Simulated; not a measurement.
# GeI2F2: single points with varied inputs

How do the results and run time of GeI2F2 respond when the settings are drawn wide?

Program: an electronic-structure code, Gaussian basis. Level of theory: the settings change from run to run. These are calculated values, not measurements.

## 1. The relaxed structure

An earlier PBE0-D4 in a triple-zeta def2 set relaxation fixed the geometry. I takes a core potential in def2 sets; no spin-orbit term is included.

SMILES `[F][Ge]([F])([I])[I]`, 5 atoms, charge 0, spin multiplicity 1.

Atoms are counted from 1 here; the program's logs count them from 0.

Bond lengths: F1–Ge2 1.716 Å, Ge2–F3 1.716 Å, Ge2–I4 2.466 Å, Ge2–I5 2.466 Å. Angles: F1–Ge2–F3 104.3°, F1–Ge2–I4 109.0°, F1–Ge2–I5 109.0°, F3–Ge2–I4 109.0°, F3–Ge2–I5 109.0°, I4–Ge2–I5 116.0°.

Geometry (Å):

```
atom    x (Å)    y (Å)    z (Å)
  F1   0.1442  -0.1134   1.7644
 Ge2   0.0723  -0.0695   0.0500
  F3   1.2956  -1.1631  -0.4536
  I4  -2.1210  -0.9268  -0.6828
  I5   0.6587   2.1992  -0.7194
```

## 2. RPA/def2-SVP

This run has charge +1, multiplicity 2, restricted open-shell orbitals, correlated electrons set to all, high accuracy.

The input, in.yaml:

```yaml
crystal:
  periodic: [false, false, false]
  atoms:
    - {symbol: F, position_ang: [0.144188, -0.113430, 1.764351]}
    - {symbol: Ge, position_ang: [0.072331, -0.069488, 0.050025]}
    - {symbol: F, position_ang: [1.295611, -1.163102, -0.453566]}
    - {symbol: I, position_ang: [-2.121036, -0.926807, -0.682823]}
    - {symbol: I, position_ang: [0.658706, 2.199227, -0.719389]}
basis:
  gaussian: {orbitals: def2-SVP}
total_charge: 1
magnetization: {spin_polarized: false, initial_magnetization: 1}
hamiltonian: {xc: {name: HF}}
correlation: {method: rpa, electrons: all}
accuracy: high
```

Command:

```bash
$ dft run in.yaml --threads 4 --pin off --events-out ev --progress --plain --max-ram 10444MiB
```

Standard output:

```text
Functional definition: HF
  name "HF"
  cite "Fock, Z. Phys. 61, 126 (1930) doi:10.1007/BF01340294"
  parent pbe
  exchange = exact_x
  correlation = 0
2424 factors; integrals over basis functions are off by at most 4.3e-9 eV
mean field evaluation 1: about -78006.0886 eV, gradient 5.6e1 eV
mean field evaluation 2: about -78006.1742 eV, gradient 5.6e1 eV
mean field evaluation 4: about -78012.0108 eV, gradient 2.7e0 eV
mean field evaluation 8: about -78012.0617 eV, gradient 3.5e-1 eV
mean field evaluation 16: about -78012.3398 eV, gradient 1.9e0 eV
mean field evaluation 32: about -78012.3734 eV, gradient 1.4e-1 eV
mean field evaluation 64: about -78012.4032 eV, gradient 7.2e-4 eV
mean field evaluation 96: about -78012.2787 eV, gradient 1.5e0 eV
mean field evaluation 128: about -78012.4033 eV, gradient 6.0e-2 eV
mean field evaluation 160: about -78012.0628 eV, gradient 6.7e-3 eV
mean field evaluation 192: about -78012.2631 eV, gradient 3.8e0 eV
mean field -78012.40326758 eV, -2866.9029413772 hartree, gradient 2.9e-8 eV, S^2 0.750000; 11 other end points of the search recorded, 0 dependent functions left out
mean field evaluation 224: about -78012.4627 eV, gradient 1.4e-1 eV
mean field evaluation 256: about -78012.4252 eV, gradient 5.0e-1 eV
mean field evaluation 288: about -78012.4253 eV, gradient 5.0e-1 eV
mean field evaluation 320: about -78012.2962 eV, gradient 5.0e0 eV
reference -78012.40326758 eV, -2866.9029413772 hartree; 50, 49 occupied and 62, 63 virtual orbitals, 2424 factors
Total energy: -78037.85055889 eV, -2867.8381120842 hartree
```

Wall time 26 s (4 threads of Intel Xeon 6975P-C, shared host); peak memory 0.96 GiB.

## 3. RPA/def2-SVPD

Options: a grid of angular degree 47, relativity set to scalar, correlated electrons set to outside_noble_gas, high accuracy.

in.yaml: that of step 2 with these lines changed.

```diff
@@ -9,7 +9,5 @@
 basis:
-  gaussian: {orbitals: def2-SVP}
-total_charge: 1
-magnetization: {spin_polarized: false, initial_magnetization: 1}
-hamiltonian: {xc: {name: HF}}
-correlation: {method: rpa, electrons: all}
+  gaussian: {orbitals: def2-SVPD, final_grid: {core_spheres: 20, valence_spheres: 16, degree: 47}}
+hamiltonian: {xc: {name: r2SCAN}, pseudopotentials: {relativity: scalar}}
+correlation: {method: rpa, electrons: outside_noble_gas}
 accuracy: high
```

Same command.

Standard output, shortened:

```text
Functional definition: r2SCAN
  name "r2SCAN"
  cite "Furness, Kaplan, Ning, Perdew & Sun, J. Phys. Chem. Lett. 11, 8208 (2020) doi:10.1021/acs.jpclett.0c02405"
  cite "Furness, Kaplan, Ning, Perdew & Sun, J. Phys. Chem. Lett. 11, 9248 (2020) doi:10.1021/acs.jpclett.0c03077"
  parent r2scan
[...]
3205 factors; integrals over basis functions are off by at most 4.2e-9 eV
[...]
mean field -78621.36755986 eV, -2889.2819663481 hartree, gradient 4.1e-8 eV, S^2 0.000000; 0 other end points of the search recorded, 0 dependent functions left out
34 core orbitals not correlated: weight in the atoms' cores, before any rotation towards them, 0.849 or more for the frozen orbitals, at most 0.148 for the correlated occupied ones
reference -78492.21156538 eV, -2884.5355710960 hartree; 16, 16 occupied and 104, 104 virtual orbitals, 3205 factors
Total energy: -78519.45929342 eV, -2885.5369066321 hartree
Relativity: scalar
```

It took 7.5 s on 4 threads of Intel Xeon 6975P-C, shared host; peak memory 1.1 GiB.

## 4. r2SCANh/def2-SVP

Options: D3(BJ) dispersion.

in.yaml: that of step 3 with these lines changed.

```diff
@@ -9,5 +9,3 @@
 basis:
-  gaussian: {orbitals: def2-SVPD, final_grid: {core_spheres: 20, valence_spheres: 16, degree: 47}}
-hamiltonian: {xc: {name: r2SCAN}, pseudopotentials: {relativity: scalar}}
-correlation: {method: rpa, electrons: outside_noble_gas}
-accuracy: high
+  gaussian: {orbitals: def2-SVP}
+hamiltonian: {xc: {name: r2SCANh}, dispersion: d3bj}
```

Same command.

Standard output, shortened:

```text
Warning: the engine holds no damping parameters fitted to this dispersion correction and functional, so the run takes those fitted to r2scanh beside the three-body term, which d3bj leaves out (hamiltonian.dispersion, under Limitations)
Functional definition: r2SCANh
  name "r2SCANh"
  cite "Bursch, Neugebauer, Ehlert & Grimme, J. Chem. Phys. 156, 134105 (2022) doi:10.1063/5.0086040"
  cite "Furness, Kaplan, Ning, Perdew & Sun, J. Phys. Chem. Lett. 11, 8208 (2020) doi:10.1021/acs.jpclett.0c02405"
  cite "Furness, Kaplan, Ning, Perdew & Sun, J. Phys. Chem. Lett. 11, 9248 (2020) doi:10.1021/acs.jpclett.0c03077"
  parent r2scan
[...]
1236 factors; integrals over basis functions are off by at most 8.8e-4 eV
[...]
mean field -78149.18534468 eV, -2871.9295899964 hartree, gradient 1.9e-5 eV, S^2 0.000000; 0 other end points of the search recorded, 0 dependent functions left out
reference -78149.18535216 eV, -2871.9295902714 hartree; 50, 50 occupied and 62, 62 virtual orbitals, 1236 factors
Total energy: -78149.23957509 eV, -2871.9315829274 hartree
```

It took 1.6 s on 4 threads of Intel Xeon 6975P-C, shared host.

## 5. HSE06/STO-3G

This run has D3(BJ) with three-body dispersion, relativity set to none.

in.yaml: that of step 4 with these lines changed.

```diff
@@ -9,3 +9,3 @@
 basis:
-  gaussian: {orbitals: def2-SVP}
-hamiltonian: {xc: {name: r2SCANh}, dispersion: d3bj}
+  gaussian: {orbitals: STO-3G}
+hamiltonian: {xc: {name: HSE06}, dispersion: d3bjatm, pseudopotentials: {relativity: none}}
```

The command is unchanged.

Standard output, shortened:

```text
Functional definition: HSE06
  name "HSE06"
  cite "Heyd, Scuseria & Ernzerhof, J. Chem. Phys. 118, 8207 (2003) doi:10.1063/1.1564060"
  cite "Krukau, Vydrov, Izmaylov & Scuseria, J. Chem. Phys. 125, 224106 (2006) doi:10.1063/1.2404663"
  cite "Heyd & Scuseria, J. Chem. Phys. 120, 7274 (2004) doi:10.1063/1.1668634"
  cite "Ernzerhof & Perdew, J. Chem. Phys. 109, 3313 (1998) doi:10.1063/1.476928"
  cite "Perdew, Burke & Ernzerhof, Phys. Rev. Lett. 77, 3865 (1996) doi:10.1103/PhysRevLett.77.3865"
  parent pbe
[...]
  # The whole range is PBE's own exchange, as in plane waves. The composition of these papers is wPBEh.
[...]
907 factors; integrals over basis functions are off by at most 3.2e-5 eV
69 factors; integrals over basis functions are off by at most 1.9e-7 eV
[...]
mean field -434150.87070501 eV, -15954.7502203795 hartree, gradient 2.1e-5 eV, S^2 0.000000; 0 other end points of the search recorded, 0 dependent functions left out
reference -434150.87072152 eV, -15954.7502209864 hartree; 78, 78 occupied and 4, 4 virtual orbitals, 907 factors
Total energy: -434151.03102767 eV, -15954.7561121288 hartree
```

It took 0.7 s on 4 threads of Intel Xeon 6975P-C, shared host.

## 6. CCSD/def2-mTZVPP

Set apart from the defaults: unrestricted orbitals.

in.yaml: that of step 5 with these lines changed.

```diff
@@ -9,3 +9,5 @@
 basis:
-  gaussian: {orbitals: STO-3G}
-hamiltonian: {xc: {name: HSE06}, dispersion: d3bjatm, pseudopotentials: {relativity: none}}
+  gaussian: {orbitals: def2-mTZVPP}
+magnetization: {spin_polarized: true, initial_magnetization: 0}
+hamiltonian: {xc: {name: HF}}
+correlation: {method: ccsd}
```

Same command.

Standard output, shortened:

```text
Functional definition: HF
  name "HF"
  cite "Fock, Z. Phys. 61, 126 (1930) doi:10.1007/BF01340294"
  parent pbe
[...]
1424 factors; integrals over basis functions are off by at most 5.0e-4 eV
[...]
mean field -78032.27486039 eV, -2867.6332089436 hartree, gradient 3.4e-6 eV, S^2 0.000000; 0 other end points of the search recorded, 0 dependent functions left out
19 core orbitals not correlated: weight in the atoms' cores, before any rotation towards them, 1.000 or more for the frozen orbitals, at most 0.000 for the correlated occupied ones
reference -78032.27486039 eV, -2867.6332089436 hartree; 31, 31 occupied and 106, 106 virtual orbitals, 1424 factors
second order -25.74340711 eV of doubles, -0.00000000 eV of singles
cycle   1  -25.09192082 eV  change    6.5e-1 eV  update   1.3e-1
[...]
cycle   8  -25.82863318 eV  change    7.3e-5 eV  update   5.2e-5
Total energy: -78058.10349357 eV, -2868.5823937057 hartree
```

Run time: 25 s. Hardware: 4 threads of Intel Xeon 6975P-C, shared host; peak memory 4.9 GiB.

⟨S²⟩ 0.000, T1 0.011.

## 7. r2SCAN50/def2-SVPD

This run has charge +1, multiplicity 2, density fitting with def2-universal-jkfit, D3(BJ) with three-body dispersion, high accuracy.

in.yaml: that of step 6 with these lines changed.

```diff
@@ -9,5 +9,7 @@
 basis:
-  gaussian: {orbitals: def2-mTZVPP}
-magnetization: {spin_polarized: true, initial_magnetization: 0}
-hamiltonian: {xc: {name: HF}}
-correlation: {method: ccsd}
+  gaussian: {orbitals: def2-SVPD, fitting: {mean_field: def2-universal-jkfit}}
+total_charge: 1
+magnetization: {spin_polarized: true, initial_magnetization: 1}
+hamiltonian: {xc: {name: r2SCAN50}, dispersion: d3bjatm}
+accuracy: high
+output: {forces: true}
```

Launched as before.

Standard output, shortened:

```text
Functional definition: r2SCAN50
  name "r2SCAN50"
  cite "Bursch, Neugebauer, Ehlert & Grimme, J. Chem. Phys. 156, 134105 (2022) doi:10.1063/5.0086040"
  cite "Furness, Kaplan, Ning, Perdew & Sun, J. Phys. Chem. Lett. 11, 8208 (2020) doi:10.1021/acs.jpclett.0c02405"
  cite "Furness, Kaplan, Ning, Perdew & Sun, J. Phys. Chem. Lett. 11, 9248 (2020) doi:10.1021/acs.jpclett.0c03077"
  parent r2scan
[...]
856 factors; integrals over basis functions are off by at most 2.3e-1 eV
[...]
mean field -78134.87775336 eV, -2871.4037957135 hartree, gradient 6.7e-8 eV, S^2 0.774390; 6 other end points of the search recorded, 0 dependent functions left out
[...]
reference -78134.87775709 eV, -2871.4037958506 hartree; 50, 49 occupied and 104, 105 virtual orbitals, 856 factors
Total energy: -78134.95063742 eV, -2871.4064741536 hartree
Atom 0 at     0.144188    -0.113430     1.764351 Å, force    -0.188459     0.155707    -1.021215 eV/Å
Atom 1 at     0.072331    -0.069488     0.050025 Å, force     1.275829    -1.120075     1.192415 eV/Å
Atom 2 at     1.295611    -1.163102    -0.453566 Å, force    -0.779240     0.694124     0.116646 eV/Å
Atom 3 at    -2.121036    -0.926807    -0.682823 Å, force     0.023334     0.334669    -0.146326 eV/Å
Atom 4 at     0.658706     2.199227    -0.719389 Å, force    -0.331464    -0.064425    -0.141520 eV/Å
Dipole moment:    -0.478814     0.420366    -0.447521 e Å
```

Run time: 26 s. Hardware: 4 threads of Intel Xeon 6975P-C, shared host; peak memory 1.1 GiB.

Largest force 2.075 eV/Å, ⟨S²⟩ 0.774.

## 8. wB97X-V/def2-mTZVP

Set apart from the defaults: charge +1, multiplicity 2, atoms shaken by 0.03 Å.

The input, in.yaml:

```yaml
crystal:
  periodic: [false, false, false]
  atoms:
    - {symbol: F, position_ang: [0.148557, -0.081169, 1.776259]}
    - {symbol: Ge, position_ang: [0.032307, -0.083467, 0.065159]}
    - {symbol: F, position_ang: [1.305819, -1.139171, -0.443735]}
    - {symbol: I, position_ang: [-2.082194, -0.891963, -0.695222]}
    - {symbol: I, position_ang: [0.721966, 2.243584, -0.740924]}
basis:
  gaussian: {orbitals: def2-mTZVP}
total_charge: 1
magnetization: {spin_polarized: true, initial_magnetization: 1}
hamiltonian: {xc: {name: wB97X-V}}
output: {forces: true}
```

Launched as before.

Standard output, shortened:

```text
Functional definition: wB97X-V
  name "wB97X-V"
  cite "Mardirossian & Head-Gordon, Phys. Chem. Chem. Phys. 16, 9904 (2014) doi:10.1039/C3CP54374A"
  cite "Becke, J. Chem. Phys. 107, 8554 (1997) doi:10.1063/1.475007"
  cite "Vydrov & Van Voorhis, J. Chem. Phys. 133, 244103 (2010) doi:10.1063/1.3521275"
[...]
      + integral(e_c_pw_opposite_spin*poly(b97_u_opposite, cos0, cos1)) + vv10(b, c)
1298 factors; integrals over basis functions are off by at most 1.2e-3 eV
301 factors; integrals over basis functions are off by at most 2.2e-5 eV
[...]
mean field -78137.30456695 eV, -2871.4929794681 hartree, gradient 2.2e-6 eV, S^2 0.754207; 6 other end points of the search recorded, 0 dependent functions left out
[...]
reference -78137.30456526 eV, -2871.4929794060 hartree; 50, 49 occupied and 96, 97 virtual orbitals, 1298 factors
Total energy: -78137.30456526 eV, -2871.4929794060 hartree
Atom 0 at     0.148557    -0.081169     1.776259 Å, force     0.052955     0.436698    -0.493243 eV/Å
Atom 1 at     0.032307    -0.083467     0.065159 Å, force     0.826084    -1.875586     0.871459 eV/Å
Atom 2 at     1.305819    -1.139171    -0.443735 Å, force    -0.437552     0.864105     0.085277 eV/Å
Atom 3 at    -2.082194    -0.891963    -0.695222 Å, force    -0.485287     0.210864    -0.326431 eV/Å
Atom 4 at     0.721966     2.243584    -0.740924 Å, force     0.043800     0.363919    -0.137061 eV/Å
Dipole moment:     0.018053     0.976451    -0.446014 e Å
```

Run time: 18 s. Hardware: 4 threads of Intel Xeon 6975P-C, shared host; peak memory 1.1 GiB.

Largest force 2.227 eV/Å, ⟨S²⟩ 0.754.

## 9. r2SCAN/def2-SVPD

Set apart from the defaults: D3(BJ) dispersion.

The input, in.yaml:

```yaml
crystal:
  periodic: [false, false, false]
  atoms:
    - {symbol: F, position_ang: [0.144188, -0.113430, 1.764351]}
    - {symbol: Ge, position_ang: [0.072331, -0.069488, 0.050025]}
    - {symbol: F, position_ang: [1.295611, -1.163102, -0.453566]}
    - {symbol: I, position_ang: [-2.121036, -0.926807, -0.682823]}
    - {symbol: I, position_ang: [0.658706, 2.199227, -0.719389]}
basis:
  gaussian: {orbitals: def2-SVPD}
hamiltonian: {xc: {name: r2SCAN}, dispersion: d3bj}
output: {forces: true}
```

Same command.

Standard output, shortened:

```text
Warning: the engine holds no damping parameters fitted to this dispersion correction and functional, so the run takes those fitted to r2scan beside the three-body term, which d3bj leaves out (hamiltonian.dispersion, under Limitations)
Functional definition: r2SCAN
  name "r2SCAN"
  cite "Furness, Kaplan, Ning, Perdew & Sun, J. Phys. Chem. Lett. 11, 8208 (2020) doi:10.1021/acs.jpclett.0c02405"
  cite "Furness, Kaplan, Ning, Perdew & Sun, J. Phys. Chem. Lett. 11, 9248 (2020) doi:10.1021/acs.jpclett.0c03077"
  parent r2scan
[...]
1541 factors; their error is unknown
[...]
mean field -78150.86593316 eV, -2871.9913504839 hartree, gradient 4.7e-6 eV, S^2 0.000000; 0 other end points of the search recorded, 0 dependent functions left out
[...]
reference -78150.86596110 eV, -2871.9913515108 hartree; 50, 50 occupied and 104, 104 virtual orbitals, 1541 factors
Total energy: -78150.91269359 eV, -2871.9930688981 hartree
Atom 0 at     0.144188    -0.113430     1.764351 Å, force     0.045417    -0.034023     0.533952 eV/Å
Atom 1 at     0.072331    -0.069488     0.050025 Å, force    -0.341651     0.299935    -0.319351 eV/Å
Atom 2 at     1.295611    -1.163102    -0.453566 Å, force     0.388951    -0.347385    -0.127932 eV/Å
Atom 3 at    -2.121036    -0.926807    -0.682823 Å, force    -0.146240    -0.071612    -0.042064 eV/Å
Atom 4 at     0.658706     2.199227    -0.719389 Å, force     0.053523     0.153085    -0.044606 eV/Å
Dipole moment:    -0.282292     0.247968    -0.263906 e Å
```

Wall time 1.9 s (4 threads of Intel Xeon 6975P-C, shared host).

Largest force 0.556 eV/Å, dipole 2.21 D.

## 10. PBE-QIDH/def2-mTZVPP

This run has atoms shaken by 0.03 Å, relativity set to scalar, high accuracy.

The input, in.yaml:

```yaml
crystal:
  periodic: [false, false, false]
  atoms:
    - {symbol: F, position_ang: [0.115921, -0.159188, 1.756504]}
    - {symbol: Ge, position_ang: [0.078533, -0.097047, 0.029621]}
    - {symbol: F, position_ang: [1.311289, -1.088460, -0.471543]}
    - {symbol: I, position_ang: [-2.125677, -0.928780, -0.675643]}
    - {symbol: I, position_ang: [0.640904, 2.220344, -0.714169]}
basis:
  gaussian: {orbitals: def2-mTZVPP}
hamiltonian: {xc: {name: PBE-QIDH}, pseudopotentials: {relativity: scalar}}
accuracy: high
output: {forces: true}
```

Launched as before.

Standard output, shortened:

```text
Functional definition: PBE-QIDH
  name "PBE-QIDH"
  cite "Brémond, Sancho-García, Pérez-Jiménez & Adamo, J. Chem. Phys. 141, 031101 (2014) doi:10.1063/1.4890314"
  cite "Perdew, Burke & Ernzerhof, Phys. Rev. Lett. 77, 3865 (1996) doi:10.1103/PhysRevLett.77.3865"
[...]
2870 factors; integrals over basis functions are off by at most 1.8e-8 eV
[...]
mean field -78580.48963793 eV, -2887.7797304252 hartree, gradient 5.8e-8 eV, S^2 0.000000; 0 other end points of the search recorded, 0 dependent functions left out
19 core orbitals not correlated: weight in the atoms' cores, before any rotation towards them, 1.000 or more for the frozen orbitals, at most 0.000 for the correlated occupied ones
reference -78580.48963884 eV, -2887.7797304584 hartree; 31, 31 occupied and 106, 106 virtual orbitals, 2870 factors
second order -29.15389719 eV of doubles, -0.00000000 eV of singles
[...]
Total energy: -78590.20760457 eV, -2888.1368591118 hartree
Relativity: scalar
Atom 0 at     0.115921    -0.159188     1.756504 Å, force     0.061043     0.006703    -0.576671 eV/Å
Atom 1 at     0.078533    -0.097047     0.029621 Å, force    -1.145858     1.494264     0.890405 eV/Å
Atom 2 at     1.311289    -1.088460    -0.471543 Å, force     1.125462    -1.054620    -0.447182 eV/Å
Atom 3 at    -2.125677    -0.928780    -0.675643 Å, force     0.102285    -0.005408    -0.026504 eV/Å
Atom 4 at     0.640904     2.220344    -0.714169 Å, force    -0.142931    -0.440940     0.159952 eV/Å
Dipole moment:    -0.267697     0.158699    -0.280238 e Å
```

Run time: 15 s. Hardware: 4 threads of Intel Xeon 6975P-C, shared host; peak memory 0.93 GiB.

Largest force 2.083 eV/Å, dipole 2.01 D.

## 11. All runs side by side

```
               level  charge  multiplicity  geometry  functions  energy (eV)   time
        RPA/def2-SVP       1             2   relaxed        112   -78037.851   26 s
       RPA/def2-SVPD       0             1   relaxed        154   -78519.459  7.5 s
    r2SCANh/def2-SVP       0             1   relaxed        112   -78149.240  1.6 s
        HSE06/STO-3G       0             1   relaxed         82  -434151.031  0.7 s
    CCSD/def2-mTZVPP       0             1   relaxed        156   -78058.103   25 s
  r2SCAN50/def2-SVPD       1             2   relaxed        154   -78134.951   26 s
  wB97X-V/def2-mTZVP       1             2    shaken        146   -78137.305   18 s
    r2SCAN/def2-SVPD       0             1   relaxed        154   -78150.913  1.9 s
PBE-QIDH/def2-mTZVPP       0             1    shaken        156   -78590.208   15 s
```

## 12. Outcome

```
                                         quantity                value
                                             runs                    9
                                         quickest  HSE06/STO-3G, 0.7 s
                                          slowest   RPA/def2-SVP, 26 s
spread of total energies, same state and geometry          356092.9 eV
```

Run time spans a factor of 37, from HSE06/STO-3G to RPA/def2-SVP. The jobs differ in tasks and options as well as level. The totals spread over 356093 eV; they can't be compared across methods or bases. Some of these runs are scalar-relativistic and others not, which shifts the totals of all-electron atoms past neon by several eV an atom and more; core potentials, where a basis has them, take the core out of the total altogether. At the PBE0-D4/def2-TZVP geometry and in the same state, the sound runs without point charges leave forces up to 0.56 eV/Å (r2SCAN/def2-SVPD), against 2.1 eV/Å where the atoms were moved.
